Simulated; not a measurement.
**BiTe: single points about a listed cell**

How do energy, forces, pressure and gap of BiTe change under moves of single atoms, further strains and shifts, distortions that keep the symmetry, other functionals? Each case is one self-consistent run.

Computed with an electronic-structure code (DFT PBE, scalar-relativistic, plane waves, PAW, unless a step's input says otherwise).

2 further runs of the same task are left out: 1 that didn't finish, 1 set aside as unsound or not needed.

### Step 1. The system as given

It takes space group Fm-3m (No. 225, cubic). The conventional cell has a = 6.470 Å, b = 6.470 Å, c = 6.470 Å, α = 90.00°, β = 90.00°, γ = 90.00°. Around Bi (site symmetry m-3m) lie 6 Te at 3.23 Å. Around Te (site symmetry m-3m) lie 6 Bi at 3.23 Å.

Structure file:

```
Bi Te
1.0
     0.00000    3.23500    3.23500
     3.23500    0.00000    3.23500
     3.23500    3.23500    0.00000
Bi Te
1 1
Direct
  0.00000 0.00000 0.00000
  0.50000 0.50000 0.50000
```

The structure comes from the Crystallography Open Database.

### Step 2. One atom moved

Against the listed cell: atom 1 (Bi) moved by 0.38 Å.

input.yaml

```yaml
crystal:
  lattice:
    - [0.0, 3.235, 3.235]
    - [3.235, 0.0, 3.235]
    - [3.235, 3.235, 0.0]
  atoms:
    - { symbol: Bi, position: [-0.0998176198, 0.0369613601, 0.0395641422] }
    - { symbol: Te, position: [0.5, 0.5, 0.5] }
basis:
  ecutwfc: 420
kpoints:
  mp_grid: { grid: [10, 10, 10] }
hamiltonian:
  xc: pbe
scf:
  occupations: { method: gaussian, width: 0.1 }
output:
  forces: true
  stress: true
  eigenvalues: true
```

Started as:

```console
> dft run input.yaml --threads 1 --pin off --max-ram 1331MiB --backend cpu --events-out ev --progress --plain --runs-dir out
```

The log of the run:

```text
Warning: RAYON_NUM_THREADS=1 ignored (pool sized by the plan → 1); use --threads N
Engine: dft, x86_64-unknown-linux-gnu
Pseudopotentials: kind: paw
Pseudopotential: Bi, paw, valence charge 15, recommended cutoff 420 eV (normal), Bi.paw
Pseudopotential: Te, paw, valence charge 16, recommended cutoff 420 eV (normal), Te.paw
Functional definition: PBE
  parameter kappa = 0.804
  parameter beta = 0.06672455060314922
  exchange = pbe_x(kappa = kappa, mu = beta*pi^2/3)
  correlation = pbe_c(beta = beta)
Crystal: 2 atoms, lattice volume = 67.710 Å³
Basis set: ecut = 420 eV, 1363 PW (Γ), exchange–correlation on 64×64×64 points (8 copies of the dense FFT grid, shifted against one another)
Bands: 20, of which v1, the nominal top of the filled ones, is band 16 counted from 1 (15 counted from 0)
Symmetry: 1 space group operations
Space group: P1 (ITA 1), of the structure as read, at distance tolerance 4.1e-5 Å
k-points: 504 of 1000 (time reversal used)
Non-local potential: Bi, projectors of the file, l = 0: 2, l = 1: 2, l = 2: 2, l = 3: 2
Non-local potential: Te, projectors of the file, l = 0: 2, l = 1: 2, l = 2: 2, l = 3: 2
PAW form: soft (Blöchl's): semilocal exchange-correlation on the pseudo side does not see the compensation charge
PAW one-centre angular grid: Bi, 590 points (default); XC on 64 Gauss nodes
PAW one-centre angular grid: Te, 590 points (default); XC on 64 Gauss nodes
Initial density: superposition of atomic densities (neutral atoms: chi_scale 0, normalization atom), corrected by the library's trained network
Initial wavefunctions: pseudopotential atomic-orbital guess
Functional: x = pbe(κ = 0.804, μ = 0.2195149727645171), c = pbe(β = 0.06672455060314922)
SCF iter   1: F=—  HF=-19376.483011 eV  |F-HF|=—  |Δ(HF+E_count)|=         —  Δρ=1.41e-3  dr2=2.21e-3  ethr=1.77e-3  ⟨swp⟩=6.3  Hψ=51646  notcnv=0
preconditioner: auto → Kerker (q_TF=auto, 2.395 Å⁻¹)  [metal: Δε(μ)=0.001 eV  Ē_g=9.534 eV  σ=0.100 eV  W_gap=0.00  n_scr=14 (ndim 8)  ℏωp=15.0 eV  f_vac=0.009  D(μ)=1.93/eV (n_scr^D=14)]
SCF iter   2: F=—  HF=-19376.480989 eV  |F-HF|=—  |Δ(HF+E_count)|=   2.02e-3  Δρ=9.39e-4  dr2=8.32e-4  ethr=7.13e-6  ⟨swp⟩=3.0  Hψ=25312  notcnv=0
SCF iter   3: F=—  HF=-19376.480985 eV  |F-HF|=—  |Δ(HF+E_count)|=   4.52e-6  Δρ=3.74e-4  dr2=1.41e-4  ethr=2.68e-6  ⟨swp⟩=2.0  Hψ=15207  notcnv=0
SCF iter   4: F=—  HF=-19376.480951 eV  |F-HF|=—  |Δ(HF+E_count)|=   3.40e-5  Δρ=2.17e-4  dr2=3.73e-5  ethr=4.54e-7  ⟨swp⟩=2.4  Hψ=16378  notcnv=0
SCF iter   5: F=—  HF=-19376.480937 eV  |F-HF|=—  |Δ(HF+E_count)|=   1.35e-5  Δρ=4.14e-5  dr2=1.42e-6  ethr=1.20e-7  ⟨swp⟩=2.0  Hψ=17734  notcnv=0
SCF iter   6: F=—  HF=-19376.480938 eV  |F-HF|=—  |Δ(HF+E_count)|=   7.10e-7  Δρ=1.82e-5  dr2=2.60e-7  ethr=4.59e-9  ⟨swp⟩=2.0  Hψ=12657  notcnv=0
SCF iter   7: F=-19376.480938 eV  HF=-19376.480938 eV  |F-HF|=1.80e-8  |Δ(HF+E_count)|=   9.47e-8  Δρ=8.55e-6  dr2=6.67e-8  ethr=3.23e-10  ⟨swp⟩=7.3  Hψ=49588  notcnv=0
SCF 1 converged in 7 iterations: F = -19376.480938 eV  dr2 = 6.67e-8
SCF converged after 7 iterations
Free energy (F): -19376.480938 eV
Harris-Foulkes:  -19376.480938 eV  (|F-HF|=1.80e-8)
Internal energy: -19376.471223 eV  (E = F + TS)
E sigma→0 (E₀):  -19376.476081 eV
Entropy (-TS):   -0.009714 eV (-4.857 meV/atom)
Fermi energy:    10.020967 eV
--- Per-component energies (eV) ---
  E_band       = -364.229401
  E_kinetic    = 482.855085
  E_local      = -2790.657746  (includes V_loc(G=0)·N_el)
  E_nonlocal   = 249.861312
  E_hartree    = 1303.860786
  E_xc         = -275.991764
  E_vxc        = -248.812688  (∫ρ·V_xc dr)
  E_paw        = -15324.874387  (= ΣΔE_a)
  E_vpaw       = -665.201950  (= ΣTr[D̂ρ^β])
  E_aug_tail   = -0.000619  (compensation charges beyond the density's cutoff)
  E_ewald      = -3021.523892
  E_smearing   = -0.009714  (= −TS)
  E_closure    = 0.000000  (closes the sum)
  Σ components = -19376.480938   (vs F -19376.480938, Δ=0.00e0)
--- Forces (eV/Å), atoms counted from 1 ---
  atom   1  Bi    -0.59545705     0.43592076     0.46040403
  atom   2  Te     0.59544829    -0.43591516    -0.46039796
  max |Σ_I F_I| component: 8.76e-6 eV/Å
--- Stress (GPa, compression-positive) ---
        3.359650       0.945325       0.984395
        0.945325       2.922872      -0.786374
        0.984395      -0.786374       2.990006
  P = ⅓ Tr σ = 3.0908 GPa (30.908 kbar)
--- Band table (eV; the first three rows and the last of 504) ---
  k-point 0: bands = ["-27.4801", "-27.4785", "-27.4619", "-27.4557", "-27.4496", "-13.3274", "-13.3218", "-13.2992", "-13.2915", "-13.2832", "-3.8353", "1.8155", "7.0768", "7.1766", "7.5187", "11.3583", "11.7943", "11.9470", "14.6357", "14.7288"]
  k-point 1: bands = ["-27.4800", "-27.4785", "-27.4619", "-27.4557", "-27.4495", "-13.3273", "-13.3218", "-13.2992", "-13.2916", "-13.2827", "-3.7455", "1.5767", "7.0919", "7.2411", "7.5480", "11.1265", "11.5404", "11.6904", "14.4271", "14.7270"]
  k-point 2: bands = ["-27.4799", "-27.4784", "-27.4618", "-27.4556", "-27.4494", "-13.3275", "-13.3216", "-13.2993", "-13.2920", "-13.2813", "-3.4795", "0.9572", "7.1198", "7.3658", "7.6609", "10.5137", "11.0165", "11.1243", "14.3509", "15.1245"]
  k-point 503: bands = ["-27.4799", "-27.4778", "-27.4616", "-27.4557", "-27.4491", "-13.3326", "-13.3146", "-13.2991", "-13.2963", "-13.2763", "-1.9277", "-1.3819", "7.3148", "7.5155", "8.1949", "9.0690", "9.8885", "9.9034", "16.8890", "17.5883"]
```

Wall time 2.1 min (1 thread of an x86-64 CPU, shared host); peak memory 0.89 GiB.

### Step 3. A distortion that keeps the symmetry

The change: strain xx, yy, zz, yz, xz, xy = +1.0, +1.0, +1.0, +0.0, +0.0, +0.0 %.

input.yaml

```yaml
crystal:
  lattice:
    - [0.0, 3.2685793, 3.2685793]
    - [3.2685793, 0.0, 3.2685793]
    - [3.2685793, 3.2685793, 0.0]
  atoms:
    - { symbol: Bi, position: [0.0, 0.0, 0.0] }
    - { symbol: Te, position: [0.5, 0.5, 0.5] }
basis:
  ecutwfc: 420
kpoints:
  mp_grid: { grid: [12, 12, 12] }
hamiltonian:
  xc: pbe
scf:
  occupations: { method: gaussian, width: 0.1 }
output:
  forces: true
  stress: true
  eigenvalues: true
  write_density: true
  write_potential: true
  elf: true
  volumetric_format: npy
```

Started as:

```console
> dft run input.yaml --threads 1 --pin off --max-ram 1331MiB --backend cpu --events-out ev --progress --plain --runs-dir out
```

The log of the run:

```text
Warning: RAYON_NUM_THREADS=1 ignored (pool sized by the plan → 1); use --threads N
[... 9 set-up lines as earlier in the session ...]
Crystal: 2 atoms, lattice volume = 69.840 Å³
Basis set: ecut = 420 eV, 1363 PW (Γ), exchange–correlation on 64×64×64 points (8 copies of the dense FFT grid, shifted against one another)
Bands: 20, of which v1, the nominal top of the filled ones, is band 16 counted from 1 (15 counted from 0)
Symmetry: 48 space group operations
Space group: Fm-3m (ITA 225), of the structure as read, at distance tolerance 4.1e-5 Å
k-points: 72 of 1728
[... 8 set-up lines as earlier in the session ...]
SCF iter   1: F=—  HF=-19376.655119 eV  |F-HF|=—  |Δ(HF+E_count)|=         —  Δρ=1.09e-3  dr2=1.72e-3  ethr=1.77e-3  ⟨swp⟩=6.3  Hψ=7391  notcnv=0
preconditioner: auto → LDOS  [metal: Δε(μ)=0.048 eV  Ē_g=9.339 eV  σ=0.100 eV  W_gap=0.26  n_scr=14 (ndim 8)  ℏωp=14.7 eV  f_vac=0.013  D(μ)=1.34/eV (n_scr^D=8)  β→1.0]
SCF iter   2: F=—  HF=-19376.653590 eV  |F-HF|=—  |Δ(HF+E_count)|=   1.53e-3  Δρ=5.58e-4  dr2=1.48e-4  ethr=5.56e-6  ⟨swp⟩=2.0  Hψ=3135  notcnv=0
SCF iter   3: F=—  HF=-19376.653547 eV  |F-HF|=—  |Δ(HF+E_count)|=   4.32e-5  Δρ=2.66e-4  dr2=4.29e-5  ethr=4.76e-7  ⟨swp⟩=2.0  Hψ=2532  notcnv=0
SCF iter   4: F=—  HF=-19376.653520 eV  |F-HF|=—  |Δ(HF+E_count)|=   2.72e-5  Δρ=1.11e-4  dr2=7.53e-6  ethr=1.39e-7  ⟨swp⟩=2.0  Hψ=1967  notcnv=0
SCF iter   5: F=—  HF=-19376.653515 eV  |F-HF|=—  |Δ(HF+E_count)|=   4.27e-6  Δρ=2.99e-5  dr2=5.73e-7  ethr=2.43e-8  ⟨swp⟩=2.0  Hψ=2528  notcnv=0
SCF iter   6: F=-19376.653515 eV  HF=-19376.653515 eV  |F-HF|=1.19e-8  |Δ(HF+E_count)|=   3.00e-7  Δρ=4.63e-6  dr2=1.24e-8  ethr=3.23e-10  ⟨swp⟩=13.0  Hψ=12649  notcnv=0
SCF 1 converged in 6 iterations: F = -19376.653515 eV  dr2 = 1.24e-8
  Residual-converged pass: ⟨swp⟩=1.0  Hψ=1731  notcnv=0  max |occ|·‖R‖ = 7.0e-9 eV (tolerance 1.0e-8 eV)  dr2=1.24e-8  dr2_onsite=6.14e-9  max |Δocc| = 5.8e-10
SCF converged after 6 iterations
Free energy (F): -19376.653515 eV
Harris-Foulkes:  -19376.653515 eV  (|F-HF|=1.19e-8)
Internal energy: -19376.646717 eV  (E = F + TS)
E sigma→0 (E₀):  -19376.650116 eV
Entropy (-TS):   -0.006798 eV (-3.399 meV/atom)
Fermi energy:    9.348828 eV
--- Per-component energies (eV) ---
  E_band       = -376.808896
  E_kinetic    = 480.888097
  E_local      = -2810.237228  (includes V_loc(G=0)·N_el)
  E_nonlocal   = 249.860168
  E_hartree    = 1307.925535
  E_xc         = -275.086331
  E_vxc        = -247.610483  (∫ρ·V_xc dr)
  E_paw        = -15325.032160  (= ΣΔE_a)
  E_vpaw       = -665.553301  (= ΣTr[D̂ρ^β])
  E_aug_tail   = -0.000598  (compensation charges beyond the density's cutoff)
  E_ewald      = -3004.964198
  E_smearing   = -0.006798  (= −TS)
  E_closure    = 0.000000  (closes the sum)
  Σ components = -19376.653515   (vs F -19376.653515, Δ=0.00e0)
--- Forces (eV/Å), atoms counted from 1 ---
  atom   1  Bi    -0.00000000     0.00000000     0.00000000
  atom   2  Te     0.00000000    -0.00000000     0.00000000
  max |Σ_I F_I| component: 4.02e-29 eV/Å
--- Stress (GPa, compression-positive) ---
       -0.729512      -0.000000      -0.000000
       -0.000000      -0.729512       0.000000
       -0.000000      -0.000000      -0.729512
  P = ⅓ Tr σ = -0.7295 GPa (-7.295 kbar)
--- Band table (eV; the first three rows and the last of 72) ---
  k-point 0: bands = ["-27.8647", "-27.8647", "-27.8643", "-27.8643", "-27.8643", "-13.7882", "-13.7882", "-13.7867", "-13.7867", "-13.7867", "-3.9541", "1.1241", "6.8902", "6.8902", "6.8902", "11.4448", "11.4448", "11.4448", "14.0937", "14.0937"]
  k-point 1: bands = ["-27.8647", "-27.8647", "-27.8642", "-27.8642", "-27.8642", "-13.7885", "-13.7885", "-13.7866", "-13.7864", "-13.7864", "-3.8945", "0.9815", "6.9099", "6.9099", "6.9465", "11.1432", "11.2044", "11.2044", "13.9951", "14.2168"]
  k-point 2: bands = ["-27.8647", "-27.8647", "-27.8642", "-27.8642", "-27.8642", "-13.7893", "-13.7893", "-13.7863", "-13.7853", "-13.7853", "-3.7170", "0.5895", "6.9717", "6.9717", "7.0885", "10.4994", "10.6479", "10.6479", "13.9660", "14.5746"]
  k-point 71: bands = ["-27.8648", "-27.8644", "-27.8640", "-27.8640", "-27.8636", "-13.7965", "-13.7884", "-13.7839", "-13.7839", "-13.7779", "-1.7762", "-1.4356", "4.5676", "4.5676", "7.8026", "9.1096", "13.1770", "13.1770", "14.4965", "14.4965"]
```

Run time: 16 s. Hardware: 1 thread of an x86-64 CPU, shared host; peak memory 0.41 GiB.

The maps below are laid out on this run's own conventional cell (a, b, c = 6.537, 6.537, 6.537 Å).

Density in a lattice plane of the grid's cell (edges 6.54 and 6.54 Å, at 0.000 of the third edge), which holds Bi and Te.

Ten even steps from '0' (0.05 e/Å³) to '9' (17.53 e/Å³):
```
331000000014641000000013
110000000001110000000001
000000000000000000000000
000000000000000000000000
000000000000000000000000
000000000000000000000000
000000000000000000000000
110000000001110000000001
641000000013331000000014
973000000023432000000037
641000000013331000000014
110000000001110000000001
000000000000000000000000
000000000000000000000000
000000000000000000000000
000000000000000000000000
000000000000000000000000
110000000001110000000001
331000000014641000000013
432000000037973000000023
```
Columns run along the first of these edges and rows up along the second, over one cell in 24 and 20 even steps from the bottom left corner. Atoms in the plane (fractional): Bi at (0.00, 0.00), Bi at (0.50, 0.50), Te at (0.00, 0.50), Te at (0.50, 0.00).

ELF in the same plane.

Ten even steps from ' ' (0.03) to '@' (0.61):
```
..::++##**++**@@@@##==      ==##@@@@**++**##++::
++++##****==++%%@@%%##++==++##%%@@%%++==****##++
##******++----++%%@@@@%%%%%%@@@@%%++----++******
**++++==::....::==##@@@@@@@@@@##==::....::==++++
****++==::..  ..::==++******++==::..  ..::==++**
@@@@@@##==::....::==++++**++++==::....::==##@@@@
%%%%@@@@%%++----++******##******++----++%%@@@@%%
==++##%%@@%%++==****##++++++##****==++%%@@%%##++
    ==##@@@@**++**##++::..::++##**++**@@@@##==  
**  ::##@@@@**++****--..%%..--****++**@@@@##::  
    ==##@@@@**++**##++::..::++##**++**@@@@##==  
==++##%%@@%%++==****##++++++##****==++%%@@%%##++
%%%%@@@@%%++----++******##******++----++%%@@@@%%
@@@@@@##==::....::==++++**++++==::....::==##@@@@
****++==::..  ..::==++******++==::..  ..::==++**
**++++==::....::==##@@@@@@@@@@##==::....::==++++
##******++----++%%@@@@%%%%%%@@@@%%++----++******
++++##****==++%%@@%%##++==++##%%@@%%++==****##++
..::++##**++**@@@@##==      ==##@@@@**++**##++::
%%..--****++**@@@@##::  **  ::##@@@@**++****--..
```
Columns run along the first of these edges and rows up along the second, over one cell in 24 and 20 even steps from the bottom left corner. Atoms in the plane (fractional): Bi at (0.00, 0.00), Bi at (0.50, 0.50), Te at (0.00, 0.50), Te at (0.50, 0.00).

Both are smooth fields of the valence electrons: close to the nuclei they are not physical.

Maxima of ELF outside the ion cores: 0.62 on the Te–Bi line, 1.3 Å from Te; 0.62 beside Te, off the lines to its neighbours, 1.3 Å from Te.

### Step 4. A change within the space group

What differs from the listed cell: strain xx, yy, zz, yz, xz, xy = +1.6, +1.6, +1.6, +0.0, +0.0, +0.0 %.

input.yaml

```yaml
crystal:
  lattice:
    - [0.0, 3.28556305, 3.28556305]
    - [3.28556305, 0.0, 3.28556305]
    - [3.28556305, 3.28556305, 0.0]
  atoms:
    - { symbol: Bi, position: [0.0, 0.0, 0.0] }
    - { symbol: Te, position: [0.5, 0.5, 0.5] }
basis:
  ecutwfc: 420
kpoints:
  mp_grid: { grid: [12, 12, 12] }
hamiltonian:
  xc: pbe
scf:
  occupations: { method: gaussian, width: 0.1 }
output:
  forces: true
  stress: true
  eigenvalues: true
```

Started as:

```console
> dft run input.yaml --threads 1 --pin off --max-ram 1331MiB --backend cpu --events-out ev --progress --plain --runs-dir out
```

The log of the run:

```text
Warning: RAYON_NUM_THREADS=1 ignored (pool sized by the plan → 1); use --threads N
[... 9 set-up lines as earlier in the session ...]
Crystal: 2 atoms, lattice volume = 70.935 Å³
Basis set: ecut = 420 eV, 1411 PW (Γ), exchange–correlation on 64×64×64 points (8 copies of the dense FFT grid, shifted against one another)
Bands: 20, of which v1, the nominal top of the filled ones, is band 16 counted from 1 (15 counted from 0)
[... 2 set-up lines as earlier in the session ...]
k-points: 72 of 1728
[... 8 set-up lines as earlier in the session ...]
SCF iter   1: F=—  HF=-19376.647993 eV  |F-HF|=—  |Δ(HF+E_count)|=         —  Δρ=1.18e-3  dr2=2.15e-3  ethr=1.77e-3  ⟨swp⟩=6.3  Hψ=7391  notcnv=0
preconditioner: auto → LDOS  [metal: Δε(μ)=0.036 eV  Ē_g=9.276 eV  σ=0.100 eV  W_gap=0.20  n_scr=14 (ndim 8)  ℏωp=14.6 eV  f_vac=0.016  D(μ)=1.39/eV (n_scr^D=8)  β→1.0]
SCF iter   2: F=—  HF=-19376.646362 eV  |F-HF|=—  |Δ(HF+E_count)|=   1.63e-3  Δρ=5.84e-4  dr2=1.66e-4  ethr=6.92e-6  ⟨swp⟩=2.0  Hψ=3133  notcnv=0
SCF iter   3: F=—  HF=-19376.646314 eV  |F-HF|=—  |Δ(HF+E_count)|=   4.80e-5  Δρ=2.90e-4  dr2=5.13e-5  ethr=5.34e-7  ⟨swp⟩=2.0  Hψ=2532  notcnv=0
SCF iter   4: F=—  HF=-19376.646288 eV  |F-HF|=—  |Δ(HF+E_count)|=   2.60e-5  Δρ=1.11e-4  dr2=7.68e-6  ethr=1.66e-7  ⟨swp⟩=2.1  Hψ=2046  notcnv=0
SCF iter   5: F=—  HF=-19376.646284 eV  |F-HF|=—  |Δ(HF+E_count)|=   4.39e-6  Δρ=2.79e-5  dr2=5.12e-7  ethr=2.48e-8  ⟨swp⟩=2.0  Hψ=2528  notcnv=0
SCF iter   6: F=-19376.646283 eV  HF=-19376.646283 eV  |F-HF|=8.02e-9  |Δ(HF+E_count)|=   2.61e-7  Δρ=3.96e-6  dr2=9.53e-9  ethr=3.23e-10  ⟨swp⟩=8.5  Hψ=8159  notcnv=0
SCF 1 converged in 6 iterations: F = -19376.646283 eV  dr2 = 9.53e-9
SCF converged after 6 iterations
Free energy (F): -19376.646283 eV
Harris-Foulkes:  -19376.646283 eV  (|F-HF|=8.02e-9)
Internal energy: -19376.639214 eV  (E = F + TS)
E sigma→0 (E₀):  -19376.642749 eV
Entropy (-TS):   -0.007069 eV (-3.535 meV/atom)
Fermi energy:    9.119372 eV
--- Per-component energies (eV) ---
  E_band       = -383.102050
  E_kinetic    = 480.473640
  E_local      = -2834.720892  (includes V_loc(G=0)·N_el)
  E_nonlocal   = 249.841261
  E_hartree    = 1317.103363
  E_xc         = -274.868525
  E_vxc        = -247.313352  (∫ρ·V_xc dr)
  E_paw        = -15325.036511  (= ΣΔE_a)
  E_vpaw       = -665.582905  (= ΣTr[D̂ρ^β])
  E_aug_tail   = -0.000630  (compensation charges beyond the density's cutoff)
  E_ewald      = -2989.430921
  E_smearing   = -0.007069  (= −TS)
  E_closure    = 0.000000  (closes the sum)
  Σ components = -19376.646283   (vs F -19376.646283, Δ=0.00e0)
--- Forces (eV/Å), atoms counted from 1 ---
  atom   1  Bi    -0.00000000     0.00000000    -0.00000000
  atom   2  Te     0.00000000    -0.00000000    -0.00000000
  max |Σ_I F_I| component: 3.41e-29 eV/Å
--- Stress (GPa, compression-positive) ---
       -1.378436       0.000000       0.000000
        0.000000      -1.378436       0.000000
        0.000000       0.000000      -1.378436
  P = ⅓ Tr σ = -1.3784 GPa (-13.784 kbar)
--- Band table (eV; the first three rows and the last of 72) ---
  k-point 0: bands = ["-28.0654", "-28.0654", "-28.0652", "-28.0652", "-28.0652", "-14.0130", "-14.0130", "-14.0123", "-14.0123", "-14.0123", "-4.0809", "0.8413", "6.7015", "6.7015", "6.7015", "11.1823", "11.1823", "11.1823", "13.8884", "13.8885"]
  k-point 1: bands = ["-28.0653", "-28.0653", "-28.0652", "-28.0651", "-28.0651", "-14.0132", "-14.0132", "-14.0121", "-14.0119", "-14.0119", "-4.0226", "0.7056", "6.7211", "6.7211", "6.7534", "10.8853", "10.9487", "10.9488", "13.7927", "14.0098"]
  k-point 2: bands = ["-28.0653", "-28.0653", "-28.0651", "-28.0651", "-28.0651", "-14.0140", "-14.0140", "-14.0119", "-14.0109", "-14.0109", "-3.8489", "0.3314", "6.7823", "6.7823", "6.8855", "10.2504", "10.4054", "10.4054", "13.7630", "14.3633"]
  k-point 71: bands = ["-28.0654", "-28.0651", "-28.0649", "-28.0649", "-28.0645", "-14.0206", "-14.0131", "-14.0096", "-14.0096", "-14.0040", "-1.9592", "-1.6350", "4.4284", "4.4284", "7.5873", "8.8825", "12.8838", "12.8838", "14.2645", "14.2645"]
```

Run time: 12 s. Hardware: 1 thread of an x86-64 CPU, shared host; peak memory 0.41 GiB.

(Part 1 of 2 ends here.)
